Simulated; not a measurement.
# ScCuO2: structure types compared, part 4 of 4

2 trial structures of ScCuO2 are relaxed, then compared.

DFT PBE, scalar-relativistic, plane waves, PAW. Earlier steps stand in the parts before.

## Step 9: Changing settings: ecutrho_ratio 8

input.yaml

```yaml
crystal:
  lattice:
    - [3.2189003584, 0.0, 0.0]
    - [-1.6094501792, 2.7876494827, 0.0]
    - [0.0, 0.0, 11.404]
  atoms:
    - { symbol: Sc, position: [0.0, 0.0, 0.0] }
    - { symbol: Sc, position: [0.0, 0.0, 0.5] }
    - { symbol: Cu, position: [0.3333333333, 0.6666666667, 0.25] }
    - { symbol: Cu, position: [0.6666666667, 0.3333333333, 0.75] }
    - { symbol: O, position: [0.3333333333, 0.6666666667, 0.08955] }
    - { symbol: O, position: [0.6666666667, 0.3333333333, 0.58955] }
    - { symbol: O, position: [0.3333333333, 0.6666666667, 0.41045] }
    - { symbol: O, position: [0.6666666667, 0.3333333333, 0.91045] }
basis:
  ecutwfc: 420
  ecutrho_ratio: 8
kpoints:
  mp_grid: { grid: [12, 12, 4] }
hamiltonian:
  xc: pbe
scf:
  occupations: { method: gaussian, width: 0.02 }
output:
  forces: true
  eigenvalues: true
  stress: true
relax:
  adjacent_minimum: "off"
  f_tol: 0.01
  max_steps: 80
  cell: { stress_tol: 0.05 }
```

Launch:

```
dft run input.yaml --threads 1 --pin off --max-ram 2560MiB --backend cpu --events-out ev --progress --plain --runs-dir out
```

Output:

```text
Warning: RAYON_NUM_THREADS=1 ignored (pool sized by the plan → 1); use --threads N
Engine: dft, aarch64-unknown-linux-gnu
Pseudopotentials: kind: paw
Pseudopotential: Sc, paw, valence charge 11, recommended cutoff 420 eV (normal), Sc.paw
Pseudopotential: Cu, paw, valence charge 19, recommended cutoff 420 eV (normal), Cu.paw
Pseudopotential: O, paw, valence charge 6, recommended cutoff 420 eV (normal), O.paw
Functional definition: PBE
  parameter kappa = 0.804
  parameter beta = 0.06672455060314922
  exchange = pbe_x(kappa = kappa, mu = beta*pi^2/3)
  correlation = pbe_c(beta = beta)
Crystal: 8 atoms, lattice volume = 102.330 Å³
Basis set: ecut = 420 eV, 2031 PW (Γ), exchange–correlation on 64×64×216 points (8 copies of the dense FFT grid, shifted against one another)
Bands: 51, of which v1, the nominal top of the filled ones, is band 42 counted from 1 (41 counted from 0)
Symmetry: 24 space group operations
Space group: P63/mmc (ITA 194), of the structure as read, at distance tolerance 4.7e-5 Å
k-points: 57 of 576
Non-local potential: Sc, projectors of the file, l = 0: 3, l = 1: 2, l = 2: 3, l = 3: 1
Non-local potential: Cu, projectors of the file, l = 0: 3, l = 1: 2, l = 2: 3, l = 3: 1
Non-local potential: O, projectors of the file, l = 0: 2, l = 1: 2, l = 2: 1
PAW form: soft (Blöchl's): semilocal exchange-correlation on the pseudo side does not see the compensation charge
PAW one-centre angular grid: Sc, 590 points (default); XC on 64 Gauss nodes
PAW one-centre angular grid: Cu, 590 points (default); XC on 64 Gauss nodes
PAW one-centre angular grid: O, 110 points (default); XC on 64 Gauss nodes
Initial density: superposition of atomic densities (neutral atoms: chi_scale 0, normalization atom), corrected by the library's trained network
Initial wavefunctions: pseudopotential atomic-orbital guess
Functional: x = pbe(κ = 0.804, μ = 0.2195149727645171), c = pbe(β = 0.06672455060314922)
SCF iter   1: F=—  HF=-19800.758437 eV  |F-HF|=—  |Δ(HF+E_count)|=         —  Δρ=1.11e-3  dr2=4.45e-4  ethr=1.77e-3  ⟨swp⟩=5.9  Hψ=9418  notcnv=0
preconditioner: auto → Resta (q_TF=auto, 2.640 Å⁻¹)  ε∞=6.0  [insulator: Δε(μ)=2.342 eV  Ē_g=13.193 eV  σ=0.020 eV  W_gap=1.00  n_scr=38 (ndim 8)  ℏωp=29.4 eV  f_vac=0.016  D(μ)=0.00/eV (n_scr^D=0)  ε∞_Penn≈6.0]
SCF iter   2: F=—  HF=-19800.758984 eV  |F-HF|=—  |Δ(HF+E_count)|=   5.46e-4  Δρ=5.49e-4  dr2=6.95e-5  ethr=5.30e-7  ⟨swp⟩=3.4  Hψ=7099  notcnv=0  defer=47
SCF iter   3: F=—  HF=-19800.759273 eV  |F-HF|=—  |Δ(HF+E_count)|=   2.90e-4  Δρ=5.00e-4  dr2=1.19e-4  ethr=8.27e-8  ⟨swp⟩=2.0  Hψ=5238  notcnv=0  defer=47
SCF iter   4: F=—  HF=-19800.759336 eV  |F-HF|=—  |Δ(HF+E_count)|=   6.31e-5  Δρ=1.18e-4  dr2=7.91e-6  ethr=8.27e-8  ⟨swp⟩=2.0  Hψ=5124  notcnv=0  defer=47
SCF iter   5: F=—  HF=-19800.759346 eV  |F-HF|=—  |Δ(HF+E_count)|=   9.60e-6  Δρ=5.31e-5  dr2=2.23e-6  ethr=9.42e-9  ⟨swp⟩=2.0  Hψ=4098  notcnv=0  defer=47
SCF iter   6: F=-19800.759347 eV  HF=-19800.759347 eV  |F-HF|=3.60e-8  |Δ(HF+E_count)|=   1.34e-6  Δρ=9.22e-6  dr2=7.13e-8  ethr=1.19e-10  ⟨swp⟩=7.0  Hψ=11539  notcnv=0
SCF 1 converged in 6 iterations: F = -19800.759347 eV  dr2 = 7.13e-8
relax step   1: F+E_penalty+E_count = -19800.75934712 eV  Δ(F+E_penalty+E_count) = +0.000e0 eV  max|allowed force component| = 4.883e-2 eV/Å  Δτ_max = 0.0000 Å  P = +2.360 GPa  Ω = 102.330 Å³  (6 SCF iters, dr2 threshold 1.00e-7 eV, accepted)
Crystal: 8 atoms, lattice volume = 103.852 Å³
Basis set: ecut = 420 eV, 2079 PW (Γ), exchange–correlation on 64×64×216 points (8 copies of the dense FFT grid, shifted against one another)
Initial density: handed on by an earlier stage of this run
Initial wavefunctions: those handed on with the density
iter 1 solved again at ethr=8.96e-6 eV; its pass at ethr=3.10e-3 eV (dr2=7.53e-3 eV) is discarded
SCF iter   1: F=—  HF=-19800.767942 eV  |F-HF|=—  |Δ(HF+E_count)|=         —  Δρ=2.75e-3  dr2=7.78e-3  ethr=8.96e-6  ⟨swp⟩=1.9  Hψ=12535  notcnv=0
preconditioner: auto → Resta (q_TF=auto, 2.634 Å⁻¹)  ε∞=5.9  [insulator: Δε(μ)=2.420 eV  Ē_g=13.150 eV  σ=0.020 eV  W_gap=1.00  n_scr=38 (ndim 8)  ℏωp=29.2 eV  f_vac=0.019  D(μ)=0.00/eV (n_scr^D=0)  ε∞_Penn≈5.9]
SCF iter   2: F=—  HF=-19800.767235 eV  |F-HF|=—  |Δ(HF+E_count)|=   7.08e-4  Δρ=2.26e-3  dr2=2.82e-3  ethr=8.96e-6  ⟨swp⟩=2.0  Hψ=4674  notcnv=0
SCF iter   3: F=—  HF=-19800.766545 eV  |F-HF|=—  |Δ(HF+E_count)|=   6.90e-4  Δρ=7.42e-4  dr2=7.25e-4  ethr=3.36e-6  ⟨swp⟩=2.0  Hψ=5616  notcnv=0
SCF iter   4: F=—  HF=-19800.766456 eV  |F-HF|=—  |Δ(HF+E_count)|=   8.87e-5  Δρ=2.43e-4  dr2=6.22e-5  ethr=8.63e-7  ⟨swp⟩=2.0  Hψ=3881  notcnv=0
SCF iter   5: F=—  HF=-19800.766465 eV  |F-HF|=—  |Δ(HF+E_count)|=   8.77e-6  Δρ=1.52e-4  dr2=1.59e-5  ethr=7.40e-8  ⟨swp⟩=2.0  Hψ=4163  notcnv=0
SCF iter   6: F=-19800.766468 eV  HF=-19800.766468 eV  |F-HF|=3.05e-7  |Δ(HF+E_count)|=   2.43e-6  Δρ=2.09e-5  dr2=5.54e-7  ethr=9.52e-10  ⟨swp⟩=3.9  Hψ=11848  notcnv=0
SCF 2 converged in 6 iterations: F = -19800.766468 eV  dr2 = 5.54e-7
relax step   2: F+E_penalty+E_count = -19800.76646781 eV  Δ(F+E_penalty+E_count) = -7.121e-3 eV  max|allowed force component| = 1.354e-2 eV/Å  Δτ_max = 0.0065 Å  P = +0.492 GPa  Ω = 103.852 Å³  energy of the carried Pulay correction = -4.657e-3 eV  (6 SCF iters, dr2 threshold 8.00e-7 eV, accepted)
Crystal: 8 atoms, lattice volume = 104.049 Å³
iter 1 solved again at ethr=3.87e-7 eV; its pass at ethr=3.10e-3 eV (dr2=3.25e-4 eV) is discarded
SCF iter   1: F=—  HF=-19800.766975 eV  |F-HF|=—  |Δ(HF+E_count)|=         —  Δρ=5.84e-4  dr2=2.61e-4  ethr=3.87e-7  ⟨swp⟩=2.1  Hψ=12745  notcnv=0
preconditioner: auto → Resta (q_TF=auto, 2.633 Å⁻¹)  ε∞=5.9  [insulator: Δε(μ)=2.367 eV  Ē_g=13.118 eV  σ=0.020 eV  W_gap=1.00  n_scr=38 (ndim 8)  ℏωp=29.1 eV  f_vac=0.018  D(μ)=0.00/eV (n_scr^D=0)  ε∞_Penn≈5.9]
SCF iter   2: F=—  HF=-19800.766965 eV  |F-HF|=—  |Δ(HF+E_count)|=   1.00e-5  Δρ=3.45e-4  dr2=7.01e-5  ethr=3.11e-7  ⟨swp⟩=2.0  Hψ=4172  notcnv=0
SCF iter   3: F=—  HF=-19800.766950 eV  |F-HF|=—  |Δ(HF+E_count)|=   1.56e-5  Δρ=2.18e-4  dr2=3.47e-5  ethr=8.35e-8  ⟨swp⟩=2.0  Hψ=5189  notcnv=0
SCF iter   4: F=—  HF=-19800.766947 eV  |F-HF|=—  |Δ(HF+E_count)|=   2.48e-6  Δρ=8.95e-5  dr2=7.25e-6  ethr=4.13e-8  ⟨swp⟩=2.0  Hψ=3225  notcnv=0
SCF iter   5: F=—  HF=-19800.766947 eV  |F-HF|=—  |Δ(HF+E_count)|=   9.15e-9  Δρ=2.63e-5  dr2=8.07e-7  ethr=8.63e-9  ⟨swp⟩=2.0  Hψ=3747  notcnv=0
SCF iter   6: F=-19800.766947 eV  HF=-19800.766947 eV  |F-HF|=6.80e-10  |Δ(HF+E_count)|=   3.64e-7  Δρ=7.55e-6  dr2=6.88e-8  ethr=9.52e-10  ⟨swp⟩=4.4  Hψ=8989  notcnv=0
SCF 3 converged in 6 iterations: F = -19800.766947 eV  dr2 = 6.88e-8
relax step   3: F+E_penalty+E_count = -19800.76694745 eV  Δ(F+E_penalty+E_count) = -4.796e-4 eV  max|allowed force component| = 3.657e-2 eV/Å  Δτ_max = 0.0023 Å  P = +0.081 GPa  Ω = 104.049 Å³  energy of the carried Pulay correction = -5.257e-3 eV  (6 SCF iters, dr2 threshold 8.00e-7 eV, accepted)
[... 9 lines left out ...]
relax step   4: F+E_penalty+E_count = -19800.76695951 eV  Δ(F+E_penalty+E_count) = -1.206e-5 eV  max|allowed force component| = 3.284e-2 eV/Å  Δτ_max = 0.0022 Å  P = +0.020 GPa  Ω = 104.074 Å³  energy of the carried Pulay correction = -5.330e-3 eV  (5 SCF iters, dr2 threshold 3.20e-7 eV, accepted)
[... 9 lines left out ...]
relax step   5: F+E_penalty+E_count = -19800.76702379 eV  Δ(F+E_penalty+E_count) = -6.428e-5 eV  max|allowed force component| = 5.599e-5 eV/Å  Δτ_max = 0.0013 Å  P = +0.000 GPa  Ω = 104.080 Å³  energy of the carried Pulay correction = -5.349e-3 eV  (5 SCF iters, dr2 threshold 6.74e-8 eV, accepted)
[... 12 lines left out ...]
relax step   6: F+E_penalty+E_count = -19800.77292899 eV  Δ(F+E_penalty+E_count) = -5.905e-3 eV  max|allowed force component| = 3.247e-4 eV/Å  Δτ_max = 0.0000 Å  P = +0.094 GPa  Ω = 104.080 Å³  stress off target by 1.17e-1 GPa  SCF on the basis re-selected at this cell (its energy is not comparable with the rows above)  (7 SCF iters)
[... 11 lines left out ...]
relax step   7: F+E_penalty+E_count = -19800.77271019 eV  Δ(F+E_penalty+E_count) = +2.188e-4 eV  max|allowed force component| = 9.050e-5 eV/Å  Δτ_max = 0.0003 Å  P = +0.005 GPa  Ω = 104.160 Å³  energy of the carried Pulay correction = -2.524e-4 eV  (6 SCF iters, dr2 threshold 3.42e-8 eV, accepted)
iter 1 solved again at ethr=8.40e-8 eV; its pass at ethr=3.10e-3 eV (dr2=7.06e-5 eV) is discarded
SCF iter   1: F=—  HF=-19800.773006 eV  |F-HF|=—  |Δ(HF+E_count)|=         —  Δρ=2.82e-5  dr2=1.90e-8  ethr=8.40e-8  ⟨swp⟩=3.1  Hψ=17222  notcnv=0
eigensolver tolerance schedule: the retry pair's looser diagonalisation over-reported the residual by 3713.38 of it (diagonalisation noise at 0.11 of the residual, at the tolerance the schedule requests for it); recorded, not acted on — ethr = c·dr2/N_el stays at c = 1.0e-1
preconditioner: auto → Resta (q_TF=auto, 2.632 Å⁻¹)  ε∞=5.9  [insulator: Δε(μ)=2.362 eV  Ē_g=13.111 eV  σ=0.020 eV  W_gap=1.00  n_scr=38 (ndim 8)  ℏωp=29.1 eV  f_vac=0.018  D(μ)=0.00/eV (n_scr^D=0)  ε∞_Penn≈5.9]
SCF iter   2: F=—  HF=-19800.773019 eV  |F-HF|=—  |Δ(HF+E_count)|=   1.31e-5  Δρ=1.44e-5  dr2=9.40e-9  ethr=2.26e-11  ⟨swp⟩=2.6  Hψ=5382  notcnv=0
SCF iter   3: F=—  HF=-19800.773024 eV  |F-HF|=—  |Δ(HF+E_count)|=   4.15e-6  Δρ=6.25e-6  dr2=5.03e-9  ethr=1.12e-11  ⟨swp⟩=2.0  Hψ=4233  notcnv=0
SCF iter   4: F=—  HF=-19800.773024 eV  |F-HF|=—  |Δ(HF+E_count)|=   7.62e-7  Δρ=1.45e-6  dr2=1.05e-9  ethr=5.98e-12  ⟨swp⟩=2.0  Hψ=5187  notcnv=0
SCF iter   5: F=-19800.773024 eV  HF=-19800.773024 eV  |F-HF|=1.27e-9  |Δ(HF+E_count)|=   9.71e-9  Δρ=3.76e-7  dr2=7.35e-11  ethr=1.00e-12  ⟨swp⟩=3.0  Hψ=9865  notcnv=0
SCF 8 converged in 5 iterations: F = -19800.773024 eV  dr2 = 7.35e-11
relax step   8: F+E_penalty+E_count = -19800.77302433 eV  Δ(F+E_penalty+E_count) = -3.141e-4 eV  max|allowed force component| = 1.032e-4 eV/Å  Δτ_max = 0.0000 Å  P = +0.007 GPa  Ω = 104.160 Å³  stress off target by 8.47e-3 GPa  SCF on the basis re-selected at this cell (its energy is not comparable with the rows above)  (5 SCF iters)
basis re-selected at this cell: Δ(F+E_penalty+E_count) = -3.141e-4 eV, ΔP = +0.002 GPa vs the last step (what re-selecting the basis moved, of the pressure what is left beyond the Pulay correction that the steps carried, after the strain that the cell walked since its last selection, with what the two solves' SCF thresholds leave and, on support functions, any second-order correction that the steps lacked; it is no measure of the basis error at this ecutwfc). This SCF's stress stands 8.47e-3 GPa from its target on what of the cell is left free (relax.cell.stress_tol is 5.00e-2 GPa) and its largest allowed force component is 1.03e-4 eV/Å (relax.f_tol is 1.00e-2 eV/Å): within both
SCF converged after 5 iterations
Free energy (F): -19800.773024 eV
Harris-Foulkes:  -19800.773024 eV  (|F-HF|=1.27e-9)
Internal energy: -19800.773024 eV  (E = F + TS)
E sigma→0 (E₀):  -19800.773024 eV
Fermi energy:    10.335078 eV
--- Per-component energies (eV) ---
  E_band       = -1279.541826
  E_kinetic    = 1825.924947
  E_local      = -13298.983934  (includes V_loc(G=0)·N_el)
  E_nonlocal   = 1138.910485
  E_hartree    = 5604.552619
  E_xc         = -683.634347
  E_vxc        = -866.873118  (∫ρ·V_xc dr)
  E_paw        = -5873.944578  (= ΣΔE_a)
  E_vpaw       = -1287.625465  (= ΣTr[D̂ρ^β])
  E_aug_tail   = 0.000643  (compensation charges beyond the density's cutoff)
  E_ewald      = -8513.598860
  E_smearing   = -0.000000  (= −TS)
  E_closure    = 0.000000  (closes the sum)
  Σ components = -19800.773024   (vs F -19800.773024, Δ=0.00e0)
--- Forces (eV/Å), atoms counted from 1 ---
  atom   1  Sc     0.00000000    -0.00000000     0.00000000
  atom   2  Sc     0.00000000     0.00000000     0.00000000
  atom   3  Cu    -0.00000000    -0.00000000    -0.00000000
  atom   4  Cu     0.00000000     0.00000000     0.00000000
  atom   5  O     -0.00000000    -0.00000000    -0.00010320
  atom   6  O      0.00000000     0.00000000    -0.00010320
  atom   7  O     -0.00000000    -0.00000000     0.00010320
  atom   8  O      0.00000000     0.00000000     0.00010320
  max |Σ_I F_I| component: 4.63e-18 eV/Å
--- Stress (GPa, compression-positive) ---
        0.008471       0.000000       0.000000
        0.000000       0.008471      -0.000000
        0.000000      -0.000000       0.003744
  P = ⅓ Tr σ = 0.0069 GPa (0.069 kbar)
--- Band table (eV; the first three rows and the last of 57) ---
  k-point 0: bands = ["-101.9902", "-101.9902", "-59.5711", "-59.5711", "-59.2873", "-59.2873", "-59.2873", "-59.2873", "-39.6330", "-39.6329", "-18.4075", "-18.4054", "-18.0662", "-18.0662", "-18.0662", "-18.0662", "-9.3759", "-9.2071", "-8.3580", "-8.1409", "2.7336", "3.9831", "4.3828", "4.8352", "4.8352", "5.0648", "5.0648", "6.1134", "6.3837", "6.3837", "6.4465", "6.5273", "7.1123", "7.1123", "7.9333", "7.9333", "7.9378", "7.9378", "8.2971", "8.2971", "8.9330", "8.9330", "11.6630", "12.5249", "12.5249", "12.5375", "12.5375", "12.9928", "13.1238", "13.3902", "15.0834"]
  k-point 1: bands = ["-101.9902", "-101.9902", "-59.5711", "-59.5711", "-59.2873", "-59.2873", "-59.2873", "-59.2873", "-39.6330", "-39.6329", "-18.4072", "-18.4057", "-18.0662", "-18.0662", "-18.0662", "-18.0662", "-9.3549", "-9.2367", "-8.3215", "-8.1691", "2.8349", "3.5722", "4.8521", "4.8628", "4.8628", "5.0228", "5.0228", "5.9238", "6.4648", "6.4790", "6.4790", "6.5178", "6.9800", "6.9800", "7.9340", "7.9340", "7.9372", "7.9372", "8.4218", "8.4218", "8.8589", "8.8589", "11.8461", "12.5271", "12.5271", "12.5359", "12.5359", "12.8446", "13.0488", "13.3271", "15.3225"]
  k-point 2: bands = ["-101.9902", "-101.9902", "-59.5711", "-59.5711", "-59.2873", "-59.2873", "-59.2873", "-59.2873", "-39.6330", "-39.6330", "-18.4064", "-18.4064", "-18.0662", "-18.0662", "-18.0662", "-18.0662", "-9.2999", "-9.2999", "-8.2413", "-8.2413", "3.1266", "3.1266", "4.9358", "4.9358", "4.9358", "4.9358", "5.4517", "5.4517", "6.4937", "6.4937", "6.7140", "6.7140", "6.7140", "6.7140", "7.9356", "7.9356", "7.9356", "7.9356", "8.6620", "8.6620", "8.6620", "8.6620", "12.3082", "12.3082", "12.5318", "12.5318", "12.5318", "12.5318", "13.1829", "13.1829", "15.4936"]
  k-point 56: bands = ["-101.9900", "-101.9900", "-59.5708", "-59.5708", "-59.2898", "-59.2898", "-59.2898", "-59.2898", "-39.5705", "-39.5705", "-18.4435", "-18.4435", "-18.4428", "-18.4428", "-18.2345", "-18.2345", "-8.5504", "-8.5504", "-8.3713", "-8.3713", "3.9482", "3.9482", "4.7209", "4.7209", "4.8359", "4.8359", "4.8622", "4.8622", "5.6989", "5.6989", "5.9714", "5.9714", "7.9959", "7.9959", "8.0068", "8.0068", "8.3760", "8.3760", "8.6402", "8.6402", "9.1416", "9.1416", "12.2655", "12.2655", "13.1726", "13.1726", "13.2331", "13.2331", "14.1795", "14.1795", "14.8238"]
--- Relaxed structure (6 steps of the walk, 6 accepted, 2 SCFs on fresh bases) ---
  F+E_penalty+E_count = -19800.77302433 eV   max|allowed force component| = 1.032e-4 eV/Å   (the final SCF, on the basis selected at the relaxed cell)
  cell:  # Å, volume = 104.1603 Å³
    - [3.24429887433149, 5.655036358931338e-33, 6.1575886864689924e-34]
    - [-1.622149437165745, 2.809645242640329, -3.1266206053738487e-34]
    - [2.181525787100012e-33, -1.9565253695964164e-35, 11.426941104817779]
  atoms:
    - { symbol: Sc, position: [-4.2526753561418025e-34, 6.385912776899588e-35, 1.9014419019388012e-20] }
    - { symbol: Sc, position: [-1.964447270429919e-34, -1.7785874694879496e-34, 0.5] }
    - { symbol: Cu, position: [0.3333333333333333, 0.6666666666666666, 0.25] }
    - { symbol: Cu, position: [0.6666666666666666, 0.3333333333333333, 0.7500000000000001] }
    - { symbol: O, position: [0.3333333333333333, 0.6666666666666666, 0.08908017488277521] }
    - { symbol: O, position: [0.6666666666666666, 0.3333333333333333, 0.5890801748827753] }
    - { symbol: O, position: [0.3333333333333333, 0.6666666666666666, 0.41091982511722475] }
    - { symbol: O, position: [0.6666666666666666, 0.3333333333333333, 0.9109198251172248] }
```

Wall time 1.8 min (1 thread of Arm Neoverse V2, shared host); peak memory 0.61 GiB.

```csv
run,ending,energy change,pressure (GPa),gap (eV),force (eV/Å),cycles,time
step 8,converged,0,0.0,2.36,0.00,-,1.8 min
variant,converged,0.0 meV/atom,0.0,2.36,0.00,-,1.8 min
```

Changing the numerical grids hardly moves the energy: 0.0 meV/atom.

## Step 10: What came out

This closing draws on all 4 parts.

Formation energies count from the elements, computed with the same settings in runs not shown here.

```
candidate                                                    start  space group at the end  atoms  volume (Å³/atom)  energy above the lowest (meV/atom)  gap on the mesh (eV)  formation energy (eV/atom)
        B  structure reported for this formula (P6_3/mmc, No. 194)                P6_3/mmc      8             13.02                                 0.0                  2.36                      -2.366
        A      structure reported for this formula (R-3m, No. 166)                    R-3m      4             13.02                                 0.3                  2.24                      -2.366
```

In words: B and A end within 0.3 meV/atom of each other, too close to rank at this accuracy. The ranking holds among these candidates alone. With -2.37 eV/atom the lowest lies under the elements, which doesn't yet make it stable against other compounds of them.
